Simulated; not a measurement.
RuRh: the effect of functional

The system is RuRh.

```
Rh Ru
1.0
     2.74507    0.00000    0.00000
    -1.37253    2.37730    0.00000
     0.00000    0.00000    4.35493
Rh Ru
1 1
Direct
  0.66667 0.33333 0.00000
  0.00000 0.00000 0.50000
```

The cell comes from a database or a generator and needn't be the stable form of this composition.

The cell isn't the ideal one: volume scaled by 1.04.

Alike in all runs:

| Property | Result |
| --- | --- |
| Program | unnamed code |
| Task | single point |
| Potentials or basis | all-electron LAPW, scalar-relativistic |
| Basis error allowed | 0.001 eV/atom |
| k mesh | 11 × 11 × 6 |
| Occupations | fermi-dirac, width 0.05 eV |
| Spin | no spin polarisation |

```csv
functional,cutoff,pressure (GPa)
LDA,273 eV (chosen from the basis error),-21.9
PBEsol,274 eV (chosen from the basis error),?
r2SCAN,274 eV (chosen from the basis error),-12.3
```

Q: What does the run with functional PBEsol give?

A: Pressure -16.3 GPa.

Wall time of the runs with 2 atoms in the input: PBEsol single point, 39 s; LDA single point, 42 s; r2SCAN single point, 60 s. They ran on one thread of Intel Xeon at 2.7 GHz. Each time covers all that its run computed. The hosts were shared, so the times are rough. The program was a development build.
